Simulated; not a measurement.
**N on a two-dimensional sheet of SnO: a line through a two-coordinate scan**

How does the energy of N on a two-dimensional sheet of SnO (4 atoms of substrate and one adsorbate in a 1 × 1 cell) vary with height of N5 above the plane of Sn4, at position of N5 along the diagonal of the surface cell, from above Sn4 = 2.03 Å?

Method: DFT PBE+D3(BJ), scalar-relativistic, plane waves, PAW.

6 further runs of the same task are left out: 6 set aside as unsound or not needed. Runs told in other sessions of the task aren't counted.

## (1) The starting structure

Symmetry: Cm, No. 8, monoclinic system. Conventional cell: a = 5.403 Å, b = 5.403 Å, c = 19.363 Å, α = 90.00°, β = 90.00°, γ = 90.00°. Sn (site symmetry m) is surrounded by 4 O at 2.25 Å. O (site symmetry 1) is surrounded by 1 N at 2.14 Å and 4 Sn at 2.25 Å. Sn (site symmetry m) is surrounded by 1 N at 2.05 Å and 4 O at 2.25 Å. 

As a file:

```cif
data_structure
_symmetry_space_group_name_H-M 'Cm'
_symmetry_Int_Tables_number 8
_cell_length_a 5.4025
_cell_length_b 5.4025
_cell_length_c 19.3630
_cell_angle_alpha 90.000
_cell_angle_beta 90.000
_cell_angle_gamma 90.000
_cell_volume 565.16
loop_
_atom_site_label
_atom_site_type_symbol
_atom_site_symmetry_multiplicity
_atom_site_Wyckoff_symbol
_atom_site_fract_x
_atom_site_fract_y
_atom_site_fract_z
_atom_site_occupancy
Sn1 Sn 2 a 0.50000 0.50000 0.20658 1
O1 O 4 b 0.25000 0.75000 0.26760 1
Sn2 Sn 2 a 0.50000 0.00000 0.32862 1
N1 N 2 a 0.87500 0.00000 0.34618 1
```

This is the geometry of the first run shown, built on a cell relaxed beforehand with the same method.

## (2) The scan

Atoms count from 1 in the order of the input.

N is moved along a line over the surface and along the normal, above a rigid substrate.

First coordinate, position of N5 along the diagonal of the surface cell, from above Sn4: 8 values from 0.00 to 4.73 Å, periodic. Second coordinate, height of N5 above the plane of Sn4: 8 values from −0.30 to 3.85 Å.

Nothing else is relaxed. Points are written as (first, second).

## (3) The run at (2.03 Å, 0.34 Å)

A dipole layer in the vacuum cancels the field that periodic copies would set up if the slab's two faces differ.

Input file input.yaml:

```yaml
crystal:
  lattice:
    - [3.8201712201, 0.0, 0.0]
    - [0.0, 3.8201712201, 0.0]
    - [0.0, 0.0, 19.3630353962]
  atoms:
    - { symbol: Sn, position: [0.5, 0.0, 0.2065791813] }
    - { symbol: O, position: [0.0, 0.0, 0.267598421] }
    - { symbol: O, position: [0.5, 0.5, 0.267598421] }
    - { symbol: Sn, position: [0.0, 0.5, 0.3286176607] }
    - { symbol: "N", position: [0.375, 0.875, 0.3461768911], spin: 3.0 }
basis:
  ecutwfc: 420
kpoints:
  mp_grid: { grid: [7, 7, 1] }
hamiltonian:
  xc: pbe
  pseudopotentials: { kind: paw, paw: { folder: soft_1 } }
  dispersion: d3bj
scf:
  occupations: { method: gaussian, width: 0.05 }
output:
  forces: true
  eigenvalues: true
  populations: true
  write_density: true
  write_potential: true
  elf: true
  volumetric_format: npy
magnetization:
  spin_polarized: true
efield:
  axis: 3
  dipole_correction: true
  ramp_width: 0.04
```

Command:

```console
$ dft run input.yaml --threads 1 --pin off --max-ram 3072MiB --backend cpu --events-out ev --progress --plain --runs-dir out
```

The program printed (excerpt; [...] marks lines left out):

```text
Warning: RAYON_NUM_THREADS=1 ignored (pool sized by the plan → 1); use --threads N
[...]
Pseudopotentials: kind: paw
Pseudopotential: Sn, paw, valence charge 14, recommended cutoff 420 eV (normal), <dir>
Pseudopotential: O, paw, valence charge 6, recommended cutoff 420 eV (normal), <dir>
Pseudopotential: N, paw, valence charge 5, recommended cutoff 420 eV (normal), <dir>
Functional definition: PBE
[...]
Crystal: 5 atoms, lattice volume = 282.578 Å³
Basis set: ecut = 420 eV, 5545 PW (Γ), exchange–correlation on 54×54×270 points (8 copies of the dense FFT grid, shifted against one another)
Bands: 29, of which v1, the nominal top of the filled ones, is band 23 counted from 1 (22 counted from 0)
Symmetry: 2 space group operations
k-points: 16 of 49 (time reversal used)
[...]
Starting moments: Σ|m| = 3 μB on 1 of 5 sites
[...]
SCF iter   1: F=—  HF=-13565.881928 eV  |F-HF|=—  |Δ(HF+E_count)|=         —  Δρ=4.02e-2 (↑3.74e-2 ↓4.02e-2)  dr2=1.74e1  dr2_m=6.70e-1  M=1.932 μB ∫|m|=2.057 μB  β_m=0.30  ethr=3.10e-3  p=0.000 e·Å  D=4.49e-7 V/Å  ΔV_dip=-0.00 eV  dr2_dipole=8.50e-3  V_vac-E_F(+/−)=6.70/6.70 eV  [...]
spin=Collinear: LDOS preconditioning applied to the charge; magnetization (m = ρ↑ − ρ↓) channel mixes plain (no charge-response kernel on spin).
[...]
spin-set hold released at iteration 9 (site moments contracting): the magnetisation degrees of freedom join the quasi-Newton model from the next iteration; the mixer history was flushed
[...]
density mixer auto → msr1: a metal under ldos (density of states about μ 0.67 of a free-electron gas's, 40 screened modes)
[...]
WARN: The output density's exchange-correlation potential varies sharply where the density is thin. Do not read a vacuum level from v_tot or v_xc, or from such a field of the output density. On a cell that repeats whose density bears no net charge and no dipole along the vacuum's axis use [...]
SCF converged after 20 iterations
Magnetization: 1.0409 μB (23.0205 up, 21.9795 down)
Absolute magnetization: 1.4420 μB (∫|ρ↑−ρ↓|, with the PAW one-centre terms)
Spin contamination: 0.1704 ħ² per cell (⟨S²⟩ above its minimum at these occupations)
Per-site moments (μB) at R_I (Å): [(0.007628696970979696, 0.9264653677981648), (0.07234591818335068, 0.8842602126038426), (0.07234591818335061, 0.8842602126038426), (-0.030588211018113074, 0.8473919155278892), (0.7940770950135146, 0.8473919155278892)]
Free energy (F): -13562.585762 eV
[...]
E sigma→0 (E₀):  -13562.585163 eV
Entropy (-TS):   -0.001196 eV (-0.239 meV/atom)
Fermi energy:    -0.775694 eV
Dipole field:    D = -0.034235 V/Å  (p = -0.053462 e·Å, saw-weighted, corrected)
Work function:   Φ+ = 4.9453 eV   Φ− = 4.2826 eV
Levels:          The Fermi level and band energies are counted from a zero that moves with the ramp; work functions are not
[...]
--- Forces (eV/Å), atoms counted from 1 ---
  atom   1  Sn    -0.04444498    -0.04444498     0.41759005
  atom   2  O     -0.81923863     0.57409083    -1.82244779
  atom   3  O      0.57409083    -0.81923863    -1.82244779
  atom   4  Sn    -0.93648285    -0.93648285     0.25861737
  atom   5  N      1.22606755     1.22606755     2.96869052
[...]
--- Band table (eV; the first three rows and the last of 32) ---
[...]
--- Löwdin populations: 5 sites ---
  site symbol       q [e]    m [muB]
     0     Sn     13.1650     0.0373
     1      O      6.7051     0.0744
     2      O      6.7051     0.0744
     3     Sn     12.7549    -0.1932
     4      N      5.5021     1.0489
  spilling = 0.003730 (of n_electrons = 45.000000)
```

Run time: 20 s. Hardware: 1 thread of AMD EPYC 9R45 (Zen 5), shared host; peak memory 0.59 GiB.

From the log: work function 4.95 eV (top face), 4.28 eV (bottom face); dipole along +c -0.053 e·Å per cell.

Per atom:

```tsv
atom	moment in the atom's sphere (μB)	Löwdin electrons
Sn1	0.01	13.16
O2	0.07	6.71
O3	0.07	6.71
Sn4	-0.03	12.75
N5	0.79	5.50
```

The Löwdin counts miss 0.17 of the 45 electrons, which the atomic orbitals do not span, so they are no charges.

Axes a, b and c in the maps are those of this run's conventional cell (a, b, c = 5.403, 5.403, 19.363 Å).

Density in a lattice plane of the grid's cell (edges 5.40 and 19.36 Å, at 0.250 of the third edge), which holds Sn and N.

Ten even steps from '0' (0.00 e/Å³) to '9' (6.21 e/Å³):
```
000000
000000
000000
000000
000000
000000
000000
000000
000000
000000
000000
000000
055250
033000
000000
000099
000000
000000
000000
000000
```
Columns run along the first of these edges and rows up along the second, over one cell in 6 and 20 even steps from the bottom left corner. Atoms in the plane (fractional): Sn at (0.75, 0.21), Sn at (0.25, 0.33), N at (0.62, 0.35).

ELF in the same plane.

Ten even steps from ' ' (0.00) to '@' (0.91):
```
            
            
            
            
            
            
            
            
            
            
  --..      
::**====##::
::....@@==**
  ......**  
        ::::
::    ::    
##    ##****
--    ==@@@@
        ==--
            
```
Columns run along the first of these edges and rows up along the second, over one cell in 6 and 20 even steps from the bottom left corner. Atoms in the plane (fractional): Sn at (0.75, 0.21), Sn at (0.25, 0.33), N at (0.62, 0.35).

Both are smooth fields of the valence electrons: close to the nuclei they are not physical.

Spin density (up less down) in a lattice plane of the grid's cell (edges 5.40 and 19.36 Å, at 0.250 of the third edge), which holds Sn and N.

Ten even steps from ' ' (-0.04 e/Å³) to '@' (0.24 e/Å³):
```
............
............
............
............
............
............
............
............
............
............
............
..  ..::==..
    ..  @@..
......::++..
............
............
............
............
............
............
```
Columns run along the first of these edges and rows up along the second, over one cell in 6 and 20 even steps from the bottom left corner. Atoms in the plane (fractional): Sn at (0.75, 0.21), Sn at (0.25, 0.33), N at (0.62, 0.35).

The highest ELF values outside the cores: 0.93 outside the outer layer, 2.1 Å from Sn; 0.89 beside N, off the lines to its neighbours, 0.7 Å from N; 0.87 on the N–Sn line, 0.7 Å from N.

## (4) The run at (2.03 Å, 0.98 Å)

input.yaml, as its differences from that of step 3:

```diff
@@ -10,3 +10,3 @@
     - { symbol: Sn, position: [0.0, 0.5, 0.3286176607] }
-    - { symbol: "N", position: [0.375, 0.875, 0.3461768911], spin: 3.0 }
+    - { symbol: "N", position: [0.375, 0.875, 0.3792295601], spin: 3.0 }
 basis:
```

Command:

```console
$ dft run input.yaml --threads 1 --pin off --max-ram 3072MiB --backend cpu --events-out ev --progress --plain --runs-dir out
```

The program printed:

```text
[... 53 lines left out ...]
SCF 1 converged in 20 iterations: F = -13563.639392 eV  dr2 = 1.94e-9
WARN: The output density's exchange-correlation potential varies sharply where the density is thin. Do not read a vacuum level from v_tot or v_xc, or from such a field of the output density. On a cell that repeats whose density bears no net charge and no dipole along the vacuum's axis use v_es (v_loc + v_h of the components); under efield.dipole_correction with no amplitude use v_es + v_field, which holds any external_charges[].barrier, or the levels of the report's work_function block, which leave it out; under a non-zero efield.amplitude the vacuum is tilted and has no level; on a cell that repeats and bears such a dipole with no correction it is tilted too, and efield.dipole_correction with no amplitude gives each side of its ramp a level where efield: is served; in a cell that repeats whose density bears a net charge (total_charge, or a fill off its count) it is curved and has none; of a slab under crystal.periodic whose density bears no net charge use v_es, which has a level on each side, short of where the two are joined; of another it falls or rises all the way out and has none; of a slab beside external_charges read slab_vacuum_level instead, which it has where they leave it neutral. The grid or the basis barely resolves most such structure, and the values can differ between equally converged runs; as a rule a tighter scf.convergence.dr2_threshold does not remove it. Where the density itself ripples (under the LDA too) a higher basis.ecutwfc lessens it. The files hold the spikes' plane waves up to the density's cutoff. Files: v_tot_of_output_density and the like, and their columns of v_z.tsv (output.write_potential); v_xc_of_output_density and the like, and their columns of v_comp_z.tsv (output.write_potential_components). Measured: with its Gaussian average of σ = 0.25 Å subtracted twice, the exchange-correlation potential is over 0.1 eV at 117 of the grid points where the equally averaged density (valence and model cores) is under 1e-3 e/Å³, and 0.271 eV at the most among them, at an averaged density of 5.2e-8 e/Å³. The input density's (outcome.potential() and, of a run that writes arrays, v_tot and v_xc) is over 0.1 eV, so measured, at 43 points of its own thin density, 0.311 eV at the most. See output.write_potential in the manual, Limitations
SCF converged after 20 iterations
Magnetization: 1.0537 μB (23.0268 up, 21.9732 down)
Absolute magnetization: 1.2723 μB (∫|ρ↑−ρ↓|, with the PAW one-centre terms)
Spin contamination: 0.0376 ħ² per cell (⟨S²⟩ above its minimum at these occupations)
Per-site moments (μB) at R_I (Å): [(0.0023268224971318987, 0.9264653677981648), (0.011533592309878701, 0.9264653677981648), (0.011533592309878772, 0.9264653677981648), (-0.024253672103721802, 0.9264653677981648), (0.8931634142406508, 0.9283431792066354)]
Free energy (F): -13563.639392 eV
Harris-Foulkes:  -13563.639392 eV  (|F-HF|=1.25e-8)
Internal energy: -13563.637808 eV  (E = F + TS)
E sigma→0 (E₀):  -13563.638600 eV
Entropy (-TS):   -0.001584 eV (-0.317 meV/atom)
Fermi energy:    -1.165107 eV
Dipole field:    D = -0.079107 V/Å  (p = -0.123535 e·Å, saw-weighted, corrected)
Work function:   Φ+ = 5.8723 eV   Φ− = 4.3406 eV
Levels:          The Fermi level and band energies are counted from a zero that moves with the ramp; work functions are not
--- Per-component energies (eV) ---
  E_band       = -651.219913
  E_kinetic    = 788.113482
  E_local      = -27489.049689  (includes V_loc(G=0)·N_el)
  E_nonlocal   = 431.479780
  E_hartree    = 13391.831678
  E_xc         = -448.681689
  E_vxc        = -410.782054  (∫ρ·V_xc dr)
  E_paw        = -9192.034637  (= ΣΔE_a)
  E_vpaw       = -753.766483  (= ΣTr[D̂ρ^β])
  E_aug_tail   = 0.002855  (compensation charges beyond the density's cutoff)
  E_efield     = 0.004886  (sawtooth field / dipole correction)
  E_vefield    = -0.879577  (∫n·V_field dr)
  E_ewald      = 8955.407870
  E_disp       = -0.712345  (pairwise vdW)
  E_smearing   = -0.001584  (= −TS)
  E_closure    = 0.000000  (closes the sum)
  Σ components = -13563.639392   (vs F -13563.639392, Δ=0.00e0)
--- Forces (eV/Å), atoms counted from 1 ---
  atom   1  Sn     0.03696473     0.03696473     0.31830550
  atom   2  O     -0.40105876     0.36132842    -0.51055566
  atom   3  O      0.36132842    -0.40105876    -0.51055566
  atom   4  Sn     0.54090305     0.54090305     0.78207941
  atom   5  N     -0.53815756    -0.53815756    -0.07927354
  max |Σ_I F_I| component: 2.01e-5 eV/Å
--- Band table (eV; the first three rows and the last of 32) ---
  k-point 0 ↑: bands = ["-22.9637", "-22.7873", "-22.7358", "-22.7168", "-22.6639", "-22.4722", "-22.2920", "-22.2771", "-22.2758", "-22.2587", "-20.8477", "-18.3508", "-14.4244", "-8.6291", "-6.8836", "-6.8202", "-5.3098", "-4.3187", "-3.8782", "-3.8569", "-3.0550", "-2.4857", "-1.9252", "-1.4441", "1.2941", "1.8719", "3.2000", "3.7593", "4.1307"]
  k-point 1 ↑: bands = ["-22.9593", "-22.7906", "-22.7487", "-22.7121", "-22.6693", "-22.4609", "-22.3187", "-22.2937", "-22.2760", "-22.2483", "-20.6921", "-18.4479", "-14.3784", "-8.6716", "-6.8259", "-6.7183", "-5.8065", "-4.5308", "-4.0503", "-3.7669", "-3.0996", "-2.4275", "-1.9777", "-1.1152", "1.6329", "2.3003", "3.2497", "3.4609", "4.1206"]
  k-point 2 ↑: bands = ["-22.9521", "-22.8142", "-22.7607", "-22.7056", "-22.6789", "-22.4374", "-22.3764", "-22.2991", "-22.2751", "-22.2374", "-20.2904", "-18.7396", "-14.2712", "-8.6933", "-6.9496", "-6.4849", "-6.3644", "-4.9743", "-4.5201", "-3.8230", "-3.0085", "-2.4273", "-1.9765", "-0.4258", "1.8060", "2.6829", "3.3615", "4.1260", "4.2911"]
  k-point 15 ↓: bands = ["-22.9753", "-22.9605", "-22.7307", "-22.7247", "-22.6766", "-22.3763", "-22.3711", "-22.3200", "-22.2899", "-22.2183", "-19.2899", "-19.1775", "-12.4877", "-9.6251", "-9.3156", "-6.2819", "-5.9067", "-4.0185", "-3.4452", "-3.2122", "-2.8838", "-2.0888", "-0.7904", "0.0314", "1.8732", "2.1728", "4.6568", "4.9895", "5.2567"]
--- Löwdin populations: 5 sites ---
  site symbol       q [e]    m [muB]
     0     Sn     13.1580     0.0118
     1      O      6.7455     0.0093
     2      O      6.7455     0.0093
     3     Sn     12.7038    -0.1086
     4      N      5.4883     1.1347
  spilling = 0.003530 (of n_electrons = 45.000000)
```

Run time: 20 s. Hardware: 1 thread of AMD EPYC 9R45 (Zen 5), shared host; peak memory 0.6 GiB.

This gives work function 5.87 eV (top face), 4.34 eV (bottom face); dipole along +c -0.124 e·Å per cell.

Plane-averaged electrostatic potential energy of an electron across the slab, counted from the Fermi level:

(z (Å), V (eV)): (0.00, 4.34), (0.29, 4.34), (0.57, 4.33), (0.86, 4.33), (1.15, 4.31), (1.43, 4.28), (1.72, 4.22), (2.01, 4.08), (2.29, 3.80), (2.58, 3.23), (2.87, 2.07), (3.16, -0.55), (3.44, -3.51), (3.73, -3.98), (4.02, -3.63), (4.30, -4.19), (4.59, -5.55), (4.88, -7.04), (5.16, -7.60), (5.45, -7.04), (5.74, -5.71), (6.02, -4.04), (6.31, -3.36), (6.60, -3.94), (6.88, -5.46), (7.17, -4.62), (7.46, -1.87), (7.75, 1.26), (8.03, 4.13), (8.32, 5.22), (8.61, 5.61), (8.89, 5.77), (9.18, 5.83), (9.47, 5.86), (9.75, 5.87), (10.04, 5.87), (10.33, 5.87), (10.61, 5.87), (10.90, 5.87), (11.19, 5.87), (11.47, 5.87), (11.76, 5.87), (12.05, 5.87), (12.33, 5.87), (12.62, 5.87), (12.91, 5.87), (13.20, 5.87)

Site by site:

```tsv
atom	moment in the atom's sphere (μB)	Löwdin electrons
Sn1	0.00	13.16
O2	0.01	6.75
O3	0.01	6.75
Sn4	-0.02	12.70
N5	0.89	5.49
```

The Löwdin counts miss 0.16 of the 45 electrons, which the atomic orbitals do not span, so they are no charges.

Axes a, b and c in the maps are those of this run's conventional cell (a, b, c = 5.403, 5.403, 19.363 Å).

Density in a lattice plane of the grid's cell (edges 5.40 and 19.36 Å, at 0.250 of the third edge), which holds Sn and N.

Values in e/Å³, 12 rows by 6 columns:
```
0.00 0.00 0.00 0.00 0.00 0.00
0.00 0.00 0.00 0.00 0.00 0.00
0.00 0.00 0.00 0.00 0.00 0.00
0.00 0.00 0.00 0.00 0.00 0.00
0.00 0.00 0.00 0.00 0.00 0.00
0.00 0.00 0.00 0.00 0.00 0.00
0.01 0.04 0.05 0.26 0.73 0.06
0.12 6.26 6.21 0.32 0.39 0.06
0.15 0.07 0.07 0.15 0.49 0.49
0.08 0.01 0.01 0.08 0.90 0.90
0.00 0.00 0.00 0.00 0.01 0.01
0.00 0.00 0.00 0.00 0.00 0.00
```
Columns run along the first of these edges and rows up along the second, over one cell in 6 and 12 even steps from the bottom left corner. Atoms in the plane (fractional): Sn at (0.75, 0.21), Sn at (0.25, 0.33), N at (0.62, 0.38).

ELF in the same plane.

Values, 12 rows by 6 columns:
```
0.00 0.00 0.00 0.00 0.00 0.00
0.00 0.00 0.00 0.00 0.00 0.00
0.00 0.00 0.00 0.00 0.00 0.00
0.00 0.00 0.00 0.00 0.00 0.00
0.00 0.00 0.00 0.00 0.00 0.00
0.00 0.00 0.00 0.01 0.02 0.00
0.03 0.40 0.28 0.66 0.85 0.40
0.17 0.04 0.04 0.34 0.67 0.11
0.07 0.06 0.06 0.07 0.20 0.20
0.57 0.01 0.01 0.60 0.40 0.40
0.17 0.00 0.00 0.20 0.88 0.87
0.00 0.00 0.00 0.00 0.01 0.01
```
Columns run along the first of these edges and rows up along the second, over one cell in 6 and 12 even steps from the bottom left corner. Atoms in the plane (fractional): Sn at (0.75, 0.21), Sn at (0.25, 0.33), N at (0.62, 0.38).

Both are smooth fields of the valence electrons: close to the nuclei they are not physical.

Spin density (up less down) in a lattice plane of the grid's cell (edges 5.40 and 19.36 Å, at 0.250 of the third edge), which holds Sn and N.

Ten even steps from '0' (-0.01 e/Å³) to '9' (0.89 e/Å³):
```
000000
000000
000000
000000
000000
000000
000000
000000
000000
000000
000000
000190
000070
000000
000000
000000
000000
000000
000000
000000
```
Columns run along the first of these edges and rows up along the second, over one cell in 6 and 20 even steps from the bottom left corner. Atoms in the plane (fractional): Sn at (0.75, 0.21), Sn at (0.25, 0.33), N at (0.62, 0.38).

Outside the cores ELF peaks at 0.95 outside the outer layer, 2.1 Å from Sn; 0.89 in the shell around N, 0.6 Å from N; 0.84 in the shell around O, 0.6 Å from O.

## (5) Point (2.03 Å, 1.61 Å)

input.yaml, as its differences from that of step 4:

```diff
@@ -10,3 +10,3 @@
     - { symbol: Sn, position: [0.0, 0.5, 0.3286176607] }
-    - { symbol: "N", position: [0.375, 0.875, 0.3792295601], spin: 3.0 }
+    - { symbol: "N", position: [0.375, 0.875, 0.4117657812], spin: 3.0 }
 basis:
@@ -25,6 +25,2 @@
   populations: true
-  write_density: true
-  write_potential: true
-  elf: true
-  volumetric_format: npy
 magnetization:
```

Command:

```console
$ dft run input.yaml --threads 1 --pin off --max-ram 3072MiB --backend cpu --events-out ev --progress --plain --runs-dir out
```

The program printed (excerpt; [...] marks lines left out):

```text
Warning: RAYON_NUM_THREADS=1 ignored (pool sized by the plan → 1); use --threads N
[...]
[... 5 set-up lines as earlier in the session ...]
[...]
Crystal: 5 atoms, lattice volume = 282.578 Å³
Basis set: ecut = 420 eV, 5545 PW (Γ), exchange–correlation on 54×54×270 points (8 copies of the dense FFT grid, shifted against one another)
Bands: 29, of which v1, the nominal top of the filled ones, is band 23 counted from 1 (22 counted from 0)
[... 1 set-up line as earlier in the session ...]
k-points: 16 of 49 (time reversal used)
[...]
Starting moments: Σ|m| = 3 μB on 1 of 5 sites
[...]
Free energy (F): -13563.153147 eV
[...]
E sigma→0 (E₀):  -13563.151038 eV
Entropy (-TS):   -0.004218 eV (-0.844 meV/atom)
Fermi energy:    -1.137101 eV
Dipole field:    D = -0.067082 V/Å  (p = -0.104757 e·Å, saw-weighted, corrected)
Work function:   Φ+ = 5.7485 eV   Φ− = 4.4496 eV
Levels:          The Fermi level and band energies are counted from a zero that moves with the ramp; work functions are not
[...]
--- Forces (eV/Å), atoms counted from 1 ---
  atom   1  Sn    -0.00482351    -0.00482351     0.18833285
  atom   2  O     -0.00231954    -0.12217526    -0.12465239
  atom   3  O     -0.12217526    -0.00231954    -0.12465239
  atom   4  Sn     0.18973241     0.18973241     0.47407559
  atom   5  N     -0.06040093    -0.06040093    -0.41310309
[...]
--- Band table (eV; the first three rows and the last of 32) ---
[...]
--- Löwdin populations: 5 sites ---
  site symbol       q [e]    m [muB]
     0     Sn     13.1580     0.0140
     1      O      6.7588     0.0654
     2      O      6.7588     0.0654
     3     Sn     12.9744     0.1478
     4      N      5.2102     2.4447
  spilling = 0.003106 (of n_electrons = 45.000000)
```

Run time: 14 s. Hardware: 1 thread of AMD EPYC 9R45 (Zen 5), shared host; peak memory 0.59 GiB.

From the log: work function 5.75 eV (top face), 4.45 eV (bottom face); dipole along +c -0.105 e·Å per cell.

[end of part 1 of 2]
